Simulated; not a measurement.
# Ir: a γ-surface, part 2 of 2

The task, for Ir: map the stacking-fault energy over a (1 1 1) plane.

DFT PBE, scalar-relativistic, plane waves, PAW.

**12. Point p = 0.500, q = 0.667**

The input, input.yaml:

```yaml
crystal:
  lattice:
    - [1.9197, -1.9197, 0.0]
    - [1.9197, 0.0, -1.9197]
    - [9.91845, 6.71895, 6.399]
  atoms:
    - { symbol: Ir, position: [0.6250083333, 0.6111222222, 0.0833166667] }
    - { symbol: Ir, position: [-0.458325, -0.6111, 0.91665] }
    - { symbol: Ir, position: [0.2083416667, 0.1666777778, 0.2499833333] }
    - { symbol: Ir, position: [0.3750083333, 0.2777888889, 0.5833166667] }
    - { symbol: Ir, position: [-0.208325, -0.2777666667, 0.41665] }
    - { symbol: Ir, position: [-0.0416583333, -0.1666555556, 0.7499833333] }
basis:
  ecutwfc: 420
kpoints:
  mp_grid: { grid: [20, 20, 4] }
hamiltonian:
  xc: pbe
scf:
  occupations: { method: gaussian, width: 0.15 }
output:
  forces: true
  stress: true
  eigenvalues: true
  write_density: true
  write_potential: true
  elf: true
  volumetric_format: npy
```

Started as:

```
$ dft run input.yaml --threads 2 --pin off --max-ram 5120MiB --backend cpu --events-out ev --progress --plain --runs-dir out
```

The program printed:

```text
Warning: RAYON_NUM_THREADS=2 ignored (pool sized by the plan → 2); use --threads N
Engine: dft, x86_64-unknown-linux-gnu
Pseudopotentials: kind: paw
Pseudopotential: Ir, paw, valence charge 17, recommended cutoff 420 eV (normal), Ir.paw
Functional definition: PBE
  parameter kappa = 0.804
  parameter beta = 0.06672455060314922
  exchange = pbe_x(kappa = kappa, mu = beta*pi^2/3)
  correlation = pbe_c(beta = beta)
Crystal: 6 atoms, lattice volume = 84.895 Å³
Basis set: ecut = 420 eV, 1669 PW (Γ), exchange–correlation on 40×40×192 points (8 copies of the dense FFT grid, shifted against one another)
Bands: 62, of which v1, the nominal top of the filled ones, is band 51 counted from 1 (50 counted from 0)
Symmetry: 2 space group operations
Space group: P-1 (ITA 2), of the structure as read, at distance tolerance 4.4e-5 Å
k-points: 804 of 1600
Non-local potential: Ir, projectors of the file, l = 0: 3, l = 1: 2, l = 2: 2, l = 3: 1
PAW form: soft (Blöchl's): semilocal exchange-correlation on the pseudo side does not see the compensation charge
PAW one-centre angular grid: Ir, 590 points (default); XC on 64 Gauss nodes
Initial density: superposition of atomic densities (neutral atoms: chi_scale 0, normalization atom), corrected by the library's trained network
Initial wavefunctions: pseudopotential atomic-orbital guess
Functional: x = pbe(κ = 0.804, μ = 0.2195149727645171), c = pbe(β = 0.06672455060314922)
SCF iter   1: F=—  HF=-71611.486140 eV  |F-HF|=—  |Δ(HF+E_count)|=         —  Δρ=1.16e-2  dr2=1.32e0  ethr=1.77e-3  ⟨swp⟩=5.5  Hψ=163435  notcnv=0  defer=79
preconditioner: auto → Kerker (q_TF=auto, 2.813 Å⁻¹)  [metal: Δε(μ)=0.000 eV  Ē_g=7.483 eV  σ=0.150 eV  W_gap=0.00  n_scr=34 (ndim 8)  ℏωp=29.6 eV  f_vac=0.000  D(μ)=5.57/eV (n_scr^D=70)]
SCF iter   2: F=—  HF=-71611.479725 eV  |F-HF|=—  |Δ(HF+E_count)|=   6.42e-3  Δρ=6.27e-3  dr2=5.21e-1  ethr=1.29e-3  ⟨swp⟩=1.0  Hψ=57888  notcnv=0  defer=81
SCF iter   3: F=—  HF=-71611.473235 eV  |F-HF|=—  |Δ(HF+E_count)|=   6.49e-3  Δρ=1.00e-3  dr2=2.12e-2  ethr=5.11e-4  ⟨swp⟩=1.0  Hψ=47701  notcnv=0  defer=81
SCF iter   4: F=—  HF=-71611.472378 eV  |F-HF|=—  |Δ(HF+E_count)|=   8.58e-4  Δρ=2.80e-4  dr2=5.98e-4  ethr=2.08e-5  ⟨swp⟩=1.0  Hψ=47723  notcnv=0  defer=81
SCF iter   5: F=—  HF=-71611.472367 eV  |F-HF|=—  |Δ(HF+E_count)|=   1.05e-5  Δρ=7.54e-5  dr2=6.78e-6  ethr=5.86e-7  ⟨swp⟩=1.2  Hψ=47881  notcnv=0  defer=81
SCF iter   6: F=—  HF=-71611.472355 eV  |F-HF|=—  |Δ(HF+E_count)|=   1.23e-5  Δρ=1.63e-5  dr2=8.90e-7  ethr=6.65e-9  ⟨swp⟩=2.1  Hψ=65195  notcnv=0  defer=81
SCF iter   7: F=-71611.472355 eV  HF=-71611.472355 eV  |F-HF|=4.43e-8  |Δ(HF+E_count)|=   2.87e-8  Δρ=3.22e-6  dr2=5.00e-8  ethr=9.80e-11  ⟨swp⟩=10.4  Hψ=307714  notcnv=0
SCF 1 converged in 7 iterations: F = -71611.472355 eV  dr2 = 5.00e-8
SCF converged after 7 iterations
Free energy (F): -71611.472355 eV
Harris-Foulkes:  -71611.472355 eV  (|F-HF|=4.43e-8)
Internal energy: -71611.411193 eV  (E = F + TS)
E sigma→0 (E₀):  -71611.441774 eV
Entropy (-TS):   -0.061162 eV (-10.194 meV/atom)
Fermi energy:    25.801675 eV
--- Per-component energies (eV) ---
  E_band       = -494.243498
  E_kinetic    = 3742.267937
  E_local      = -6391.838633  (includes V_loc(G=0)·N_el)
  E_nonlocal   = 435.950297
  E_hartree    = 2457.087798
  E_xc         = -1609.702046
  E_vxc        = -1803.165904  (∫ρ·V_xc dr)
  E_paw        = -55340.796915  (= ΣΔE_a)
  E_vpaw       = -1391.633161  (= ΣTr[D̂ρ^β])
  E_aug_tail   = 0.000325  (compensation charges beyond the density's cutoff)
  E_ewald      = -14904.379956
  E_smearing   = -0.061162  (= −TS)
  E_closure    = -0.000000  (closes the sum)
  Σ components = -71611.472355   (vs F -71611.472355, Δ=0.00e0)
--- Forces (eV/Å), atoms counted from 1 ---
  atom   1  Ir     1.37704428     0.19873361     0.30259592
  atom   2  Ir    -1.37704428    -0.19873361    -0.30259592
  atom   3  Ir    -0.03030951     0.10558062    -0.01747021
  atom   4  Ir     0.00144666     0.03321396     0.07560067
  atom   5  Ir    -0.00144666    -0.03321396    -0.07560067
  atom   6  Ir     0.03030951    -0.10558062     0.01747021
  max |Σ_I F_I| component: 0.00e0 eV/Å
--- Stress (GPa, compression-positive) ---
       14.511674       2.171248       1.719331
        2.171248       9.769672      -0.417970
        1.719331      -0.417971       8.129862
  P = ⅓ Tr σ = 10.8037 GPa (108.037 kbar)
--- Band table (eV; the first three rows and the last of 804) ---
  k-point 0: bands = ["-67.0522", "-67.0451", "-67.0176", "-66.9950", "-66.9871", "-66.9572", "-24.3436", "-24.1477", "-24.1420", "-23.7705", "-23.7059", "-23.6518", "-23.6368", "-23.6256", "-23.6196", "-23.6189", "-23.5828", "-23.5667", "-23.5566", "-23.5433", "-23.5324", "-23.5185", "-23.5075", "-23.5036", "14.7014", "15.8524", "15.8582", "17.5753", "17.6017", "17.7323", "21.1445", "21.4288", "21.7818", "21.8594", "21.9128", "21.9476", "22.0362", "22.0445", "22.0919", "22.0921", "22.1511", "22.2757", "22.2976", "22.3198", "22.4824", "22.5137", "22.6826", "23.8539", "24.5224", "24.5842", "24.5918", "24.6271", "24.6733", "25.0510", "25.1318", "25.6703", "25.7971", "26.1242", "26.4397", "26.7570", "33.1239", "37.0778"]
  k-point 1: bands = ["-67.0515", "-67.0462", "-67.0162", "-66.9974", "-66.9855", "-66.9573", "-24.3309", "-24.2258", "-24.0496", "-23.8408", "-23.6641", "-23.6396", "-23.6363", "-23.6284", "-23.6239", "-23.6066", "-23.5834", "-23.5757", "-23.5513", "-23.5424", "-23.5350", "-23.5228", "-23.5142", "-23.5028", "14.7797", "15.3782", "16.3930", "17.3326", "17.7012", "17.7367", "21.1447", "21.4475", "21.6880", "21.7749", "21.8591", "21.9112", "21.9646", "22.0211", "22.0343", "22.1259", "22.2072", "22.2615", "22.2702", "22.3299", "22.4544", "22.6479", "23.1516", "23.8652", "24.4499", "24.5732", "24.5781", "24.6779", "24.7454", "24.7983", "25.2221", "25.3371", "25.9447", "26.1315", "26.5369", "26.6817", "33.5059", "35.7771"]
  k-point 2: bands = ["-67.0504", "-67.0477", "-67.0147", "-66.9995", "-66.9844", "-66.9574", "-24.3034", "-24.2766", "-23.9619", "-23.9274", "-23.6570", "-23.6381", "-23.6341", "-23.6246", "-23.6012", "-23.5886", "-23.5876", "-23.5841", "-23.5604", "-23.5407", "-23.5365", "-23.5320", "-23.5170", "-23.5024", "15.0063", "15.0142", "16.9145", "16.9171", "17.7256", "17.7437", "21.1648", "21.3923", "21.5603", "21.7615", "21.8555", "21.9023", "21.9278", "22.0120", "22.0784", "22.1481", "22.1914", "22.2707", "22.2949", "22.3711", "22.3980", "22.6132", "23.8694", "24.0171", "24.0209", "24.4033", "24.5610", "24.5699", "24.8241", "24.8737", "25.0553", "25.3754", "25.7545", "26.4262", "26.4953", "26.5989", "34.4876", "34.4915"]
  k-point 803: bands = ["-66.9946", "-66.9941", "-66.9685", "-66.9580", "-66.9464", "-66.9286", "-24.3481", "-24.3136", "-24.2538", "-24.2207", "-24.2183", "-24.1956", "-23.8897", "-23.8593", "-23.8190", "-23.8077", "-23.7960", "-23.7715", "-23.7453", "-23.7261", "-23.6997", "-23.6511", "-23.6292", "-23.6216", "17.7371", "17.9095", "18.3951", "18.4198", "18.5452", "18.6435", "18.7951", "19.2345", "19.9233", "20.0020", "21.2345", "21.5025", "22.0629", "22.1648", "22.4759", "22.7960", "23.3723", "23.5744", "23.8007", "24.0326", "25.2001", "26.1870", "26.3117", "26.6757", "26.7023", "26.7658", "26.8874", "26.9375", "27.1512", "27.1560", "27.3147", "27.3290", "29.0509", "29.1358", "29.5476", "29.7212", "33.1375", "33.4621"]
```

Wall time 59 s (2 threads of Intel Xeon 6975P-C (Granite Rapids), shared host); peak memory 2.5 GiB.

Density in a lattice plane of the grid's cell (edges 2.71 and 13.58 Å, at 0.167 of the third edge), which holds Ir.

Values in e/Å³, 12 rows by 6 columns:
```
0.60 0.37 0.88 3.74 5.72 2.89
0.27 0.19 0.21 0.32 0.45 0.42
1.02 0.42 0.35 0.57 1.57 2.19
0.40 0.47 0.56 0.51 0.41 0.39
0.49 2.56 7.66 8.36 3.30 0.59
0.21 0.27 0.40 0.50 0.40 0.27
0.40 0.40 0.49 0.67 0.66 0.48
0.49 0.57 0.45 0.32 0.29 0.35
5.29 8.98 8.06 2.12 0.50 0.85
0.37 0.52 0.56 0.41 0.31 0.29
0.57 0.42 0.39 0.42 0.58 0.72
0.22 0.23 0.32 0.47 0.46 0.32
```
Columns run along the first of these edges and rows up along the second, over one cell in 6 and 12 even steps from the bottom left corner. Atoms in the plane (fractional): Ir at (0.21, 0.25).

ELF in the same plane.

Ten even steps from '0' (0.19) to '9' (0.66):
```
112794
122797
100122
100121
322146
222223
223322
269962
239971
011221
122112
222222
222112
686122
948632
377311
222211
222222
121221
001111
```
Columns run along the first of these edges and rows up along the second, over one cell in 6 and 20 even steps from the bottom left corner. Atoms in the plane (fractional): Ir at (0.21, 0.25).

Both are smooth fields of the valence electrons: close to the nuclei they are not physical.

**13. All points together**

Energy above the undisturbed cell in mJ/m²; points alike by symmetry are filled in, and a dash was not computed:

```csv
p \ q,0.000,0.167,0.333,0.500,0.667,0.833
0.000,0,669,1765,2171,1765,669
0.167,669,2105,2887,2887,2105,669
0.333,1765,2887,3121,2887,1765,842
0.500,2171,2887,2887,2171,921,921
0.667,1765,2105,1765,921,409,921
0.833,669,669,842,921,921,842
```

**14. Summary of results**

The summary covers parts 1 to 2.

| quantity | value |
| --- | --- |
| highest point | 3121 mJ/m² at (p, q) = (0.333, 0.333) |
| lowest point away from the origin | 409 mJ/m² at (0.667, 0.667) |

The undisturbed cell is the lowest computed point. The top of the surface, 3121 mJ/m², lies at (0.333, 0.333), and the easiest computed fault at (0.667, 0.667) costs 409 mJ/m². The blocks are rigid, so these are upper bounds. The runs treat Ir without spin-orbit coupling.
